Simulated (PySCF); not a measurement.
# PAt (triplet): edits of the settings

A base run and a few variants of its settings.

Method: each script names its method and basis; program: PySCF 2.14.0.

4 further runs of the same task are left out: 2 for a known fault of the program, 2 that didn't finish.

## (1) The system as given

PAt (triplet): 2 atoms, charge 0, spin multiplicity 3.

Bond lengths: P1–At2 2.490 Å.

## (2) The run that the others are compared with

The input, input.py:

```python
from pyscf import gto, dft

mol = gto.M(
    atom='P 0 0 0; At 0 0 2.49',
    basis='x2c-svpall',
    charge=0,
    spin=2,
    verbose=4,
)
mf = dft.UKS(mol, xc='mn15l')
mf = mf.sfx2c1e()
mf.kernel()
mf.analyze()
print('orbital energies (hartree):', [e[max(0, n-3):n+3].round(4) for e, n in zip(mf.mo_energy, mol.nelec)])
```

Launch:

```
OMP_NUM_THREADS=1 python input.py
```

The log of this run is left out.

It gives: E(SCF) = -23232.382721 Eh, 10 cycles, ⟨S²⟩ = 2.012, μ = 1.05 D.

The bond length is a typed value, not an optimised one. The triplet is typed in the script; nothing here shows that it is the ground state.

## (3) Electric field 0.005 a.u.

Run 1 changes electric field: none → 0.005 a.u.

Changes to input.py since step 2:

```diff
@@ -11,2 +11,7 @@
 mf = mf.sfx2c1e()
+field = 0.005  # electric field along z, atomic units
+h = mf.get_hcore() + field*mol.intor('int1e_r')[2]
+mf.get_hcore = lambda *args: h
+e_nuc = mol.energy_nuc() - field*mol.atom_charges() @ mol.atom_coords()[:, 2]
+mf.energy_nuc = lambda *args: e_nuc
 mf.kernel()
```

Launch:

```
OMP_NUM_THREADS=1 python input.py
```

What it wrote:

```text
PySCF version 2.14.0

[INPUT] verbose = 4
[INPUT] num. atoms = 2
[INPUT] num. electrons = 100
[INPUT] charge = 0
[INPUT] spin (= nelec alpha-beta = 2S) = 2
[INPUT] symmetry False subgroup None
[INPUT] Mole.unit = angstrom
[INPUT] Symbol           X                Y                Z      unit          X                Y                Z       unit  Magmom
[INPUT]  1 P      0.000000000000   0.000000000000   0.000000000000 AA    0.000000000000   0.000000000000   0.000000000000 Bohr   0.0
[INPUT]  2 At     0.000000000000   0.000000000000   2.490000000000 AA    0.000000000000   0.000000000000   4.705418050167 Bohr   0.0

nuclear repulsion = 270.964234507229
number of shells = 7
number of NR pGTOs = 218
number of NR cGTOs = 80
basis = x2c-svpall
ecp = {}

******** <class 'pyscf.x2c.sfx2c1e.sfX2C1eUKS'> ********
method = sfX2C1eUKS
initial guess = minao
damping factor = 0
level_shift factor = 0
DIIS = <class 'pyscf.scf.diis.CDIIS'>
diis_start_cycle = 1
diis_space = 8
diis_damp = 0
SCF conv_tol = 1e-09
SCF conv_tol_grad = None
SCF max_cycles = 50
direct_scf = True
direct_scf_tol = 1e-13
number electrons alpha = 51  beta = 49
XC library pyscf.dft.libxc version 7.0.0
    S. Lehtola, C. Steigemann, M. J.T. Oliveira, and M. A.L. Marques.,  SoftwareX 7, 1–5 (2018)
XC functionals = mn15l
    H. S. Yu, X. He, and D. G. Truhlar.,  J. Chem. Theory Comput. 12, 1280-1293 (2016)
    H. S. Yu, X. He, and D. G. Truhlar.,  J. Chem. Theory Comput. 12, 1280-1293 (2016)
radial grids:
    Treutler-Ahlrichs [JCP 102, 346 (1995); DOI:10.1063/1.469408] (M4) radial grids

becke partition: Becke, JCP 88, 2547 (1988); DOI:10.1063/1.454033
pruning grids: <function nwchem_prune>
grids dens level: 3
symmetrized grids: False
atomic radii adjust function: <function treutler_atomic_radii_adjust>
small_rho_cutoff = 0

******** <class 'pyscf.x2c.sfx2c1e.SpinFreeX2CHelper'> ********
approx = 1e
xuncontract = 1
Set gradient conv threshold to 3.16228e-05
tot grids = 43192
init E= -23232.0343432091
[... the frontier-level lines of each cycle are left out ...]

cycle= 1 E= -23232.3419113524  delta_E= -0.308  |g|= 0.27  |ddm|= 1.51
cycle= 2 E= -23232.230779547  delta_E= 0.111  |g|= 0.457  |ddm|=  1.1
cycle= 3 E= -23232.3839713232  delta_E= -0.153  |g|= 0.0536  |ddm|= 0.844
cycle= 4 E= -23232.3854739562  delta_E= -0.0015  |g|= 0.0254  |ddm|= 0.0975
cycle= 5 E= -23232.3857487234  delta_E= -0.000275  |g|= 0.00764  |ddm|= 0.0293
cycle= 6 E= -23232.3857950217  delta_E= -4.63e-05  |g|= 0.00172  |ddm|= 0.0181
cycle= 7 E= -23232.3857970804  delta_E= -2.06e-06  |g|= 0.000918  |ddm|= 0.00488
cycle= 8 E= -23232.3857979196  delta_E= -8.39e-07  |g|= 0.000186  |ddm|= 0.00214
cycle= 9 E= -23232.3857979509  delta_E= -3.13e-08  |g|= 3.26e-05  |ddm|= 0.000334
cycle= 10 E= -23232.3857979519  delta_E= -9.82e-10  |g|= 2.95e-06  |ddm|= 6.98e-05
Extra cycle  E= -23232.3857979519  delta_E= 2.55e-11  |g|= 6.43e-06  |ddm|= 1.78e-05
converged SCF energy = -23232.3857979519  <S^2> = 2.0111825  2S+1 = 3.0074457
**** SCF Summaries ****
Total Energy =                      -23232.385797951894347
Nuclear Repulsion Energy =             268.964431835907874
One-electron Energy =               -32228.820433544929983
Two-electron Energy =                 8727.470203757126001
Two-electron Coulomb Energy =         9184.249463952544829
DFT Exchange-Correlation Energy =     -456.779260195417919
**** MO energy ****
                             alpha | beta                alpha | beta
MO #1   energy= -3526.77990321106  | -3526.77969355205  occ= 1 | 1
MO #2   energy= -638.124717557037  | -638.124441357825  occ= 1 | 1
MO #3   energy= -545.726949106007  | -545.726823094567  occ= 1 | 1
MO #4   energy= -545.725800903089  | -545.725517208252  occ= 1 | 1
MO #5   energy= -545.725800903086  | -545.725517208248  occ= 1 | 1
MO #6   energy= -155.582107633026  | -155.582030990349  occ= 1 | 1
MO #7   energy= -129.448505848211  | -129.448386897515  occ= 1 | 1
MO #8   energy= -129.445793062098  | -129.445737611564  occ= 1 | 1
MO #9   energy= -129.445793062086  | -129.445737611553  occ= 1 | 1
MO #10  energy= -102.487811926083  | -102.487733791813  occ= 1 | 1
MO #11  energy= -102.487159768065  | -102.487054321911  occ= 1 | 1
MO #12  energy= -102.48715976806   | -102.487054321907  occ= 1 | 1
MO #13  energy= -102.485436589845  | -102.485338250666  occ= 1 | 1
MO #14  energy= -102.485436536607  | -102.485338197329  occ= 1 | 1
MO #15  energy= -77.0783152358292  | -77.0676947631311  occ= 1 | 1
MO #16  energy= -36.6134610979797  | -36.6134126325368  occ= 1 | 1
MO #17  energy= -28.0160242320597  | -28.0159330434992  occ= 1 | 1
MO #18  energy= -28.0105564231059  | -28.0103490151979  occ= 1 | 1
MO #19  energy= -28.0105564230901  | -28.0103490151821  occ= 1 | 1
MO #20  energy= -18.0242437459165  | -18.0241012197931  occ= 1 | 1
MO #21  energy= -18.0226849937861  | -18.0224963525458  occ= 1 | 1
MO #22  energy= -18.0226849937509  | -18.0224963525102  occ= 1 | 1
MO #23  energy= -18.0188336071851  | -18.0184237500555  occ= 1 | 1
MO #24  energy= -18.0188317651724  | -18.0184219059521  occ= 1 | 1
MO #25  energy= -7.16248482260012  | -7.16232484736622  occ= 1 | 1
MO #26  energy= -7.16186466408222  | -7.16165543622826  occ= 1 | 1
MO #27  energy= -7.16186466407171  | -7.16165543621741  occ= 1 | 1
MO #28  energy= -7.16004178899445  | -7.15968821420859  occ= 1 | 1
MO #29  energy= -7.16003496527589  | -7.15968148685332  occ= 1 | 1
MO #30  energy= -7.15710816081556  | -7.15652589784217  occ= 1 | 1
MO #31  energy= -7.15710816080628  | -7.15652589783289  occ= 1 | 1
MO #32  energy= -7.03310487991214  | -7.03257715890035  occ= 1 | 1
MO #33  energy= -6.61238089316312  | -6.60901766781303  occ= 1 | 1
MO #34  energy= -4.69537848072926  | -4.68927080937049  occ= 1 | 1
MO #35  energy= -4.6940806599628   | -4.68386920716176  occ= 1 | 1
MO #36  energy= -4.6940806599214   | -4.68386920712224  occ= 1 | 1
MO #37  energy= -4.467288495542    | -4.46724561213243  occ= 1 | 1
MO #38  energy= -4.4541567049809   | -4.45340480363175  occ= 1 | 1
MO #39  energy= -4.45415670494404  | -4.45340480359395  occ= 1 | 1
MO #40  energy= -1.50460890565837  | -1.50428143777189  occ= 1 | 1
MO #41  energy= -1.49952627016951  | -1.49867443997297  occ= 1 | 1
MO #42  energy= -1.49952627013606  | -1.49867443994031  occ= 1 | 1
MO #43  energy= -1.48848181674551  | -1.48572624167374  occ= 1 | 1
MO #44  energy= -1.48847955387898  | -1.48572396138004  occ= 1 | 1
MO #45  energy= -0.732744333163646 | -0.721935038276174 occ= 1 | 1
MO #46  energy= -0.542155101380697 | -0.471170115850317 occ= 1 | 1
MO #47  energy= -0.300569145885365 | -0.269629618520499 occ= 1 | 1
MO #48  energy= -0.262783645682284 | -0.233829949316469 occ= 1 | 1
MO #49  energy= -0.262783645598888 | -0.233829949191743 occ= 1 | 1
MO #50  energy= -0.186322090181238 | -0.110288403562948 occ= 1 | 0
MO #51  energy= -0.186322090051952 | -0.110288403500656 occ= 1 | 0
MO #52  energy= -0.0623075835938582 | -0.0321392396760594 occ= 0 | 0
MO #53  energy= 0.24056723263494   | 0.267910690405771  occ= 0 | 0
MO #54  energy= 0.312305451292955  | 0.337688641840551  occ= 0 | 0
MO #55  energy= 0.312305451323318  | 0.337688641868819  occ= 0 | 0
MO #56  energy= 0.351055142622215  | 0.37103604252682   occ= 0 | 0
MO #57  energy= 0.355117521598675  | 0.371040941442374  occ= 0 | 0
MO #58  energy= 0.355124632052127  | 0.383924381637068  occ= 0 | 0
MO #59  energy= 0.371941240371642  | 0.398545639008201  occ= 0 | 0
MO #60  energy= 0.521658078412231  | 0.596985669957469  occ= 0 | 0
MO #61  energy= 0.521664884185482  | 0.596985670160882  occ= 0 | 0
MO #62  energy= 0.557689548147471  | 0.62383430311324   occ= 0 | 0
MO #63  energy= 0.557689548208855  | 0.658626893896257  occ= 0 | 0
MO #64  energy= 0.576753241622671  | 0.658626893935219  occ= 0 | 0
MO #65  energy= 0.57675324179425   | 0.690457149863433  occ= 0 | 0
MO #66  energy= 0.606076593566561  | 0.690486751345143  occ= 0 | 0
MO #67  energy= 0.714735439795212  | 0.775581167628537  occ= 0 | 0
MO #68  energy= 0.714735439891376  | 0.782271002617259  occ= 0 | 0
MO #69  energy= 0.765385898477124  | 0.78227100265318   occ= 0 | 0
MO #70  energy= 0.999200270366257  | 1.04096399905695   occ= 0 | 0
MO #71  energy= 2.18190657815889   | 2.18198474765306   occ= 0 | 0
MO #72  energy= 2.18190657817212   | 2.18198474766634   occ= 0 | 0
MO #73  energy= 2.18656411747428   | 2.18656058541034   occ= 0 | 0
MO #74  energy= 2.18658212338005   | 2.18657917283377   occ= 0 | 0
MO #75  energy= 2.19230047711705   | 2.19273646224384   occ= 0 | 0
MO #76  energy= 2.19618896536467   | 2.19628201013402   occ= 0 | 0
MO #77  energy= 2.19618896537764   | 2.19628201014699   occ= 0 | 0
MO #78  energy= 4.58193307214893   | 4.58759723671835   occ= 0 | 0
MO #79  energy= 4.58193307218272   | 4.58759723675298   occ= 0 | 0
MO #80  energy= 4.62951160126433   | 4.62849855229522   occ= 0 | 0

To work with the spin densities directly, `use mulliken_meta_spin()` only printing them here.

 ** Mulliken spin pop alpha/beta on meta-lowdin orthogonal AOs **
 ** Mulliken Spin Density (per AO)  **
spin_pop of  0 P 1s        0.00000
spin_pop of  0 P 2s        0.00014
spin_pop of  0 P 3s        0.00955
spin_pop of  0 P 4s       -0.00101
spin_pop of  0 P 2px       0.00006
spin_pop of  0 P 2py       0.00006
spin_pop of  0 P 2pz       0.00001
spin_pop of  0 P 3px       0.86403
spin_pop of  0 P 3py       0.86403
spin_pop of  0 P 3pz       0.06946
spin_pop of  0 P 4px       0.00043
spin_pop of  0 P 4py       0.00043
spin_pop of  0 P 4pz       0.00023
spin_pop of  0 P 3dxy      0.00000
spin_pop of  0 P 3dyz      0.00054
spin_pop of  0 P 3dz^2     0.00062
spin_pop of  0 P 3dxz      0.00054
spin_pop of  0 P 3dx2-y2    0.00000
spin_pop of  1 At 1s        0.00000
spin_pop of  1 At 2s        0.00000
spin_pop of  1 At 3s        0.00000
spin_pop of  1 At 4s       -0.00000
spin_pop of  1 At 5s        0.00000
spin_pop of  1 At 6s        0.00137
spin_pop of  1 At 7s        0.00014
spin_pop of  1 At 2px       0.00000
spin_pop of  1 At 2py       0.00000
spin_pop of  1 At 2pz      -0.00000
spin_pop of  1 At 3px       0.00000
spin_pop of  1 At 3py       0.00000
spin_pop of  1 At 3pz      -0.00000
spin_pop of  1 At 4px       0.00000
spin_pop of  1 At 4py       0.00000
spin_pop of  1 At 4pz      -0.00000
spin_pop of  1 At 5px      -0.00000
spin_pop of  1 At 5py      -0.00000
spin_pop of  1 At 5pz       0.00000
spin_pop of  1 At 6px       0.13453
spin_pop of  1 At 6py       0.13453
spin_pop of  1 At 6pz      -0.08046
spin_pop of  1 At 7px       0.00014
spin_pop of  1 At 7py       0.00014
spin_pop of  1 At 7pz       0.00033
spin_pop of  1 At 8px       0.00001
spin_pop of  1 At 8py       0.00001
spin_pop of  1 At 8pz       0.00001
spin_pop of  1 At 3dxy     -0.00000
spin_pop of  1 At 3dyz      0.00000
spin_pop of  1 At 3dz^2     0.00000
spin_pop of  1 At 3dxz      0.00000
spin_pop of  1 At 3dx2-y2   -0.00000
spin_pop of  1 At 4dxy     -0.00000
spin_pop of  1 At 4dyz     -0.00000
spin_pop of  1 At 4dz^2    -0.00000
spin_pop of  1 At 4dxz     -0.00000
spin_pop of  1 At 4dx2-y2   -0.00000
spin_pop of  1 At 5dxy     -0.00002
spin_pop of  1 At 5dyz     -0.00001
spin_pop of  1 At 5dz^2    -0.00001
spin_pop of  1 At 5dxz     -0.00001
spin_pop of  1 At 5dx2-y2   -0.00002
spin_pop of  1 At 6dxy      0.00002
spin_pop of  1 At 6dyz      0.00024
spin_pop of  1 At 6dz^2    -0.00038
spin_pop of  1 At 6dxz      0.00024
spin_pop of  1 At 6dx2-y2    0.00002
spin_pop of  1 At 4f-3     -0.00000
spin_pop of  1 At 4f-2     -0.00000
spin_pop of  1 At 4f-1     -0.00000
spin_pop of  1 At 4f+0     -0.00000
spin_pop of  1 At 4f+1     -0.00000
spin_pop of  1 At 4f+2     -0.00000
spin_pop of  1 At 4f+3     -0.00000
spin_pop of  1 At 5f-3      0.00000
spin_pop of  1 At 5f-2      0.00000
spin_pop of  1 At 5f-1      0.00002
spin_pop of  1 At 5f+0     -0.00000
spin_pop of  1 At 5f+1      0.00002
spin_pop of  1 At 5f+2      0.00000
spin_pop of  1 At 5f+3      0.00000
 ** Mulliken Spin Density (per atom)  **
spin density of  0 P =      1.80914
spin density of  1 At =      0.19086
 ** Mulliken pop alpha/beta on meta-lowdin orthogonal AOs **
 ** Mulliken pop       alpha | beta **
pop of  0 P 1s        1.00000 | 1.00000
pop of  0 P 2s        0.99973 | 0.99959
pop of  0 P 3s        0.96927 | 0.95972
pop of  0 P 4s        0.00208 | 0.00309
pop of  0 P 2px       0.99998 | 0.99992
pop of  0 P 2py       0.99998 | 0.99992
pop of  0 P 2pz       0.99995 | 0.99994
pop of  0 P 3px       0.99724 | 0.13321
pop of  0 P 3py       0.99724 | 0.13321
pop of  0 P 3pz       0.49671 | 0.42725
pop of  0 P 4px       0.00059 | 0.00016
pop of  0 P 4py       0.00059 | 0.00016
pop of  0 P 4pz       0.00091 | 0.00068
pop of  0 P 3dxy      0.00000 | 0.00000
pop of  0 P 3dyz      0.00165 | 0.00111
pop of  0 P 3dz^2     0.00507 | 0.00445
pop of  0 P 3dxz      0.00165 | 0.00111
pop of  0 P 3dx2-y2    0.00000 | 0.00000
pop of  1 At 1s        1.00000 | 1.00000
pop of  1 At 2s        1.00000 | 1.00000
pop of  1 At 3s        1.00000 | 1.00000
pop of  1 At 4s        0.99999 | 0.99999
pop of  1 At 5s        1.00000 | 1.00000
pop of  1 At 6s        0.97391 | 0.97254
pop of  1 At 7s        0.00109 | 0.00095
pop of  1 At 2px       1.00000 | 1.00000
pop of  1 At 2py       1.00000 | 1.00000
pop of  1 At 2pz       1.00000 | 1.00000
pop of  1 At 3px       1.00000 | 1.00000
pop of  1 At 3py       1.00000 | 1.00000
pop of  1 At 3pz       1.00000 | 1.00000
pop of  1 At 4px       0.99995 | 0.99995
pop of  1 At 4py       0.99995 | 0.99995
pop of  1 At 4pz       0.99994 | 0.99994
pop of  1 At 5px       0.99999 | 1.00000
pop of  1 At 5py       0.99999 | 1.00000
pop of  1 At 5pz       0.99999 | 0.99999
pop of  1 At 6px       0.99840 | 0.86386
pop of  1 At 6py       0.99840 | 0.86386
pop of  1 At 6pz       0.54616 | 0.62662
pop of  1 At 7px       0.00017 | 0.00003
pop of  1 At 7py       0.00017 | 0.00003
pop of  1 At 7pz       0.00195 | 0.00162
pop of  1 At 8px       0.00006 | 0.00006
pop of  1 At 8py       0.00006 | 0.00006
pop of  1 At 8pz       0.00006 | 0.00006
pop of  1 At 3dxy      1.00000 | 1.00000
pop of  1 At 3dyz      1.00000 | 1.00000
pop of  1 At 3dz^2     1.00000 | 1.00000
pop of  1 At 3dxz      1.00000 | 1.00000
pop of  1 At 3dx2-y2    1.00000 | 1.00000
pop of  1 At 4dxy      0.99999 | 0.99999
pop of  1 At 4dyz      0.99999 | 0.99999
pop of  1 At 4dz^2     0.99998 | 0.99998
pop of  1 At 4dxz      0.99999 | 0.99999
pop of  1 At 4dx2-y2    0.99999 | 0.99999
pop of  1 At 5dxy      0.99995 | 0.99998
pop of  1 At 5dyz      0.99995 | 0.99996
pop of  1 At 5dz^2     0.99989 | 0.99989
pop of  1 At 5dxz      0.99995 | 0.99996
pop of  1 At 5dx2-y2    0.99995 | 0.99998
pop of  1 At 6dxy      0.00005 | 0.00003
pop of  1 At 6dyz      0.00201 | 0.00176
pop of  1 At 6dz^2     0.00328 | 0.00366
pop of  1 At 6dxz      0.00201 | 0.00176
pop of  1 At 6dx2-y2    0.00005 | 0.00003
pop of  1 At 4f-3      0.99994 | 0.99994
pop of  1 At 4f-2      0.99994 | 0.99994
pop of  1 At 4f-1      0.99994 | 0.99994
pop of  1 At 4f+0      0.99994 | 0.99994
pop of  1 At 4f+1      0.99994 | 0.99994
pop of  1 At 4f+2      0.99994 | 0.99994
pop of  1 At 4f+3      0.99994 | 0.99994
pop of  1 At 5f-3      0.00006 | 0.00006
pop of  1 At 5f-2      0.00006 | 0.00006
pop of  1 At 5f-1      0.00008 | 0.00007
pop of  1 At 5f+0      0.00009 | 0.00009
pop of  1 At 5f+1      0.00008 | 0.00007
pop of  1 At 5f+2      0.00006 | 0.00006
pop of  1 At 5f+3      0.00006 | 0.00006
In total            51.00000 | 49.00000
 ** Mulliken atomic charges   ( Nelec_alpha | Nelec_beta ) **
charge of  0P =     -0.13616  (     8.47265      6.66351 )
charge of  1At =      0.13616  (    42.52735     42.33649 )
Dipole moment(X, Y, Z, Debye):  0.00000,  0.00000,  2.08609
orbital energies (hartree): [array([-0.2628, -0.1863, -0.1863, -0.0623,  0.2406,  0.3123]), array([-0.2696, -0.2338, -0.2338, -0.1103, -0.1103, -0.0321])]
```

Wall time 12 s (1 thread of Intel Xeon 6975P-C, shared host).

This run: E(SCF) = -23232.385798 Eh (-0.0837 eV from the base), 10 cycles, ⟨S²⟩ = 2.011, μ = 2.09 D.

[end of part 1 of 2]
